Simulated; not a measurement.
# NaH: energies, forces and stress near the listed structure, part 2 of 2

Aim: see how energy, forces, stress and gap of NaH answer to random distortions, further strains and shifts, other functionals. Nothing is relaxed unless a step says so.

DFT PBE, scalar-relativistic, plane waves, PAW. Earlier steps stand in the parts before.

## Step 6: A change within a subgroup

Against the listed cell: strain xx, yy, zz, yz, xz, xy = +2.8, +5.8, +5.8, +0.0, +0.0, +0.0 %.

Input file input.yaml:

```yaml
crystal:
  lattice:
    - [0.0, 2.5807636, 2.5807636]
    - [2.5075636, 0.0, 2.5807636]
    - [2.5075636, 2.5807636, 0.0]
  atoms:
    - { symbol: Na, position: [0.0, 0.0, 0.0] }
    - { symbol: H, position: [0.5, 0.5, 0.5] }
basis:
  ecutwfc: 420
kpoints:
  mp_grid: { grid: [8, 8, 8] }
hamiltonian:
  xc: pbe
scf:
  occupations: { method: gaussian, width: 0.02 }
output:
  forces: true
  stress: true
  eigenvalues: true
```

Started as:

```sh
$ dft run input.yaml --threads 1 --pin off --max-ram 1331MiB --backend cpu --events-out ev --progress --plain --runs-dir out
```

The program printed, shortened:

```text
Warning: RAYON_NUM_THREADS=1 ignored (pool sized by the plan → 1); use --threads N
[...]
Pseudopotentials: kind: paw
Pseudopotential: Na, paw, valence charge 9, recommended cutoff 420 eV (normal), Na.paw
Pseudopotential: H, paw, valence charge 1, recommended cutoff 420 eV (normal), H.paw
Functional definition: PBE
[...]
Crystal: 2 atoms, lattice volume = 33.402 Å³
Basis set: ecut = 420 eV, 637 PW (Γ), exchange–correlation on 50×50×50 points (8 copies of the dense FFT grid, shifted against one another)
Bands: 9, of which v1, the nominal top of the filled ones, is band 5 counted from 1 (4 counted from 0)
Symmetry: 16 space group operations
Space group: I4/mmm (ITA 139), of the structure as read, at distance tolerance 3.2e-5 Å
k-points: 59 of 512
[...]
SCF iter   1: F=—  HF=-1502.626743 eV  |F-HF|=—  |Δ(HF+E_count)|=         —  Δρ=3.94e-4  dr2=3.83e-5  ethr=1.77e-3  ⟨swp⟩=5.9  Hψ=3577  notcnv=0
[...]
SCF iter   6: F=-1502.626712 eV  HF=-1502.626712 eV  |F-HF|=7.50e-12  |Δ(HF+E_count)|=   1.43e-8  Δρ=2.70e-7  dr2=2.00e-11  ethr=3.55e-10  ⟨swp⟩=1.8  Hψ=1648  notcnv=0
[...]
SCF converged after 6 iterations
Free energy (F): -1502.626712 eV
[...]
E sigma→0 (E₀):  -1502.626712 eV
Fermi energy:    1.794390 eV
[...]
--- Forces (eV/Å), atoms counted from 1 ---
  atom   1  Na     0.00000000    -0.00000000     0.00000000
  atom   2  H      0.00000000    -0.00000000    -0.00000000
[...]
--- Stress (GPa, compression-positive) ---
       -2.623120      -0.000000       0.000000
       -0.000000      -2.962094       0.000000
        0.000000       0.000000      -2.962094
  P = ⅓ Tr σ = -2.8491 GPa (-28.491 kbar)
--- Band table (eV; the first three rows and the last of 59) ---
  k-point 0: bands = ["-50.4846", "-22.3807", "-22.3807", "-22.3716", "-3.1145", "9.0626", "14.3934", "14.3934", "14.5263"]
[...]
```

Run time: 2.5 s. Hardware: 1 thread of an x86-64 CPU, shared host; peak memory 0.29 GiB.

## Step 7: A random distortion, cell strained

The change: strain xx, yy, zz, yz, xz, xy = +0.5, +0.2, -2.1, -3.0, +0.1, -0.3 %; atoms moved by 0.25 Å root mean square, at most 0.25 Å.

Input file input.yaml:

```yaml
crystal:
  lattice:
    - [-0.0034892, 2.3725096, 2.3158528]
    - [2.4538592, -0.0794708, 2.3918344]
    - [2.4448068, 2.4394388, -0.0704184]
  atoms:
    - { symbol: Na, position: [0.0773688525, 0.0088811475, -0.0620081967] }
    - { symbol: H, position: [0.4226311475, 0.4911188525, 0.5620081967] }
basis:
  ecutwfc: 420
kpoints:
  mp_grid: { grid: [8, 8, 8] }
hamiltonian:
  xc: pbe
scf:
  occupations: { method: gaussian, width: 0.02 }
output:
  forces: true
  stress: true
  eigenvalues: true
```

Started as:

```sh
$ dft run input.yaml --threads 1 --pin off --max-ram 1331MiB --backend cpu --events-out ev --progress --plain --runs-dir out
```

The program printed, shortened:

```text
Warning: RAYON_NUM_THREADS=1 ignored (pool sized by the plan → 1); use --threads N
[...]
Pseudopotentials: kind: paw
Pseudopotential: Na, paw, valence charge 9, recommended cutoff 420 eV (normal), Na.paw
Pseudopotential: H, paw, valence charge 1, recommended cutoff 420 eV (normal), H.paw
Functional definition: PBE
[...]
Crystal: 2 atoms, lattice volume = 28.616 Å³
Basis set: ecut = 420 eV, 555 PW (Γ), exchange–correlation on 48×48×48 points (8 copies of the dense FFT grid, shifted against one another)
Bands: 9, of which v1, the nominal top of the filled ones, is band 5 counted from 1 (4 counted from 0)
Symmetry: 1 space group operations
Space group: P1 (ITA 1), of the structure as read, at distance tolerance 3.1e-5 Å
k-points: 260 of 512 (time reversal used)
[...]
SCF iter   1: F=—  HF=-1502.547512 eV  |F-HF|=—  |Δ(HF+E_count)|=         —  Δρ=7.37e-4  dr2=1.24e-4  ethr=1.77e-3  ⟨swp⟩=6.0  Hψ=15794  notcnv=0
[...]
SCF iter   6: F=-1502.547438 eV  HF=-1502.547438 eV  |F-HF|=1.11e-10  |Δ(HF+E_count)|=   4.08e-9  Δρ=1.85e-6  dr2=4.93e-10  ethr=2.26e-10  ⟨swp⟩=1.2  Hψ=7066  notcnv=0
[...]
SCF converged after 6 iterations
Free energy (F): -1502.547438 eV
[...]
E sigma→0 (E₀):  -1502.547438 eV
Fermi energy:    2.532050 eV
[...]
--- Forces (eV/Å), atoms counted from 1 ---
  atom   1  Na     0.11556437     0.00574669    -0.59702292
  atom   2  H     -0.11556230    -0.00574687     0.59702141
[...]
--- Stress (GPa, compression-positive) ---
        0.667293       0.229189       0.990057
        0.229189      -0.838823       0.939003
        0.990057       0.939004       5.409371
  P = ⅓ Tr σ = 1.7459 GPa (17.459 kbar)
--- Band table (eV; the first three rows and the last of 260) ---
  k-point 0: bands = ["-49.4376", "-21.3341", "-21.3242", "-21.3025", "-2.7864", "10.5477", "15.3889", "15.8918", "16.4552"]
[...]
```

It took 10 s on 1 thread of an x86-64 CPU, shared host; peak memory 0.39 GiB.

## Step 8: Changed: n_extra_bands 8

Edit input.yaml of step 7 so:

```diff
@@ -16,5 +16,6 @@
   occupations: { method: gaussian, width: 0.02 }
+  n_extra_bands: 8
 output:
   forces: true
+  eigenvalues: true
   stress: true
-  eigenvalues: true
```

Started as:

```sh
$ dft run input.yaml --threads 1 --pin off --max-ram 1331MiB --backend cpu --events-out ev --progress --plain --runs-dir out
```

The program printed, shortened:

```text
Warning: RAYON_NUM_THREADS=1 ignored (pool sized by the plan → 1); use --threads N
scf.n_extra_bands = 8 over 5 filled bands (N_el = 10.0): the run solves 13 bands
[...]
Pseudopotentials: kind: paw
Pseudopotential: Na, paw, valence charge 9, recommended cutoff 420 eV (normal), Na.paw
Pseudopotential: H, paw, valence charge 1, recommended cutoff 420 eV (normal), H.paw
Functional definition: PBE
[...]
Crystal: 2 atoms, lattice volume = 28.616 Å³
Basis set: ecut = 420 eV, 555 PW (Γ), exchange–correlation on 48×48×48 points (8 copies of the dense FFT grid, shifted against one another)
Bands: 13, of which v1, the nominal top of the filled ones, is band 5 counted from 1 (4 counted from 0)
Symmetry: 1 space group operations
Space group: P1 (ITA 1), of the structure as read, at distance tolerance 3.1e-5 Å
k-points: 260 of 512 (time reversal used)
[...]
SCF iter   1: F=—  HF=-1502.547422 eV  |F-HF|=—  |Δ(HF+E_count)|=         —  Δρ=7.22e-4  dr2=1.19e-4  ethr=1.77e-3  ⟨swp⟩=6.0  Hψ=19031  notcnv=0  defer=7
[...]
SCF iter   6: F=-1502.547438 eV  HF=-1502.547438 eV  |F-HF|=5.80e-10  |Δ(HF+E_count)|=   1.02e-8  Δρ=2.91e-6  dr2=1.44e-9  ethr=4.16e-10  ⟨swp⟩=5.0  Hψ=13309  notcnv=0
[...]
SCF converged after 6 iterations
Free energy (F): -1502.547438 eV
[...]
E sigma→0 (E₀):  -1502.547438 eV
Fermi energy:    2.532060 eV
[...]
--- Forces (eV/Å), atoms counted from 1 ---
  atom   1  Na     0.11556816     0.00574596    -0.59702965
  atom   2  H     -0.11556225    -0.00574565     0.59702216
[...]
--- Stress (GPa, compression-positive) ---
        0.667290       0.229188       0.990066
        0.229188      -0.838830       0.938998
        0.990066       0.938998       5.409376
  P = ⅓ Tr σ = 1.7459 GPa (17.459 kbar)
--- Band table (eV; the first three rows and the last of 260) ---
  k-point 0: bands = ["-49.4376", "-21.3341", "-21.3242", "-21.3025", "-2.7864", "10.5477", "15.3889", "15.8918", "16.4552", "17.1006", "17.5367", "18.3151", "18.8352"]
[...]
```

It took 13 s on 1 thread of an x86-64 CPU, shared host; peak memory 0.41 GiB.

| run | ending | energy change | pressure (GPa) | gap (eV) | force (eV/Å) | cycles | time |
| --- | --- | --- | --- | --- | --- | --- | --- |
| step 7 | converged | 0 | 1.7 | 3.51 | 0.61 | 6 | 10 s |
| variant | converged | 0.0 meV/atom | 1.7 | 3.51 | 0.61 | 6 | 13 s |

Energy and cycle count are those of the reference, so the change (band count) left the result and the number of cycles as they were.

## Step 9: Forces of step 7

Sizes of the forces (eV/Å): Na1 0.61, H2 0.61.

## Step 10: Summary of results

What follows sums up all 2 parts.

```
step                                             case  energy (meV/atom)  pressure (GPa)  largest force (eV/Å)  gap on the mesh (eV)
   2  another functional, on a distorted cell: PBEsol                n/a            -3.1                  0.00                  3.33
   4  another functional, on a distorted cell: PBEsol                n/a            -1.9                  0.00                  3.46
   5                  a change within the space group               +0.0            -0.1                  0.00                  3.76
   6                       a change within a subgroup              +26.9            -2.8                  0.00                  3.48
   7               a random distortion, cell strained              +66.6             1.7                  0.61                  3.51
```

Energies are counted from step 5, with the smearing taken to zero. Other atoms or functionals have another zero of energy (n/a). 

Among the distorted cells of the listed formula and level the largest force, 0.61 eV/Å, comes in step 7, shared by 2 atoms. Among the distorted cells of the listed formula and level the gap runs from 3.48 eV to 3.76 eV.

The gaps are Kohn-Sham values of a semilocal functional, not quasiparticle or optical gaps. Such gaps usually fall short of the measured ones.
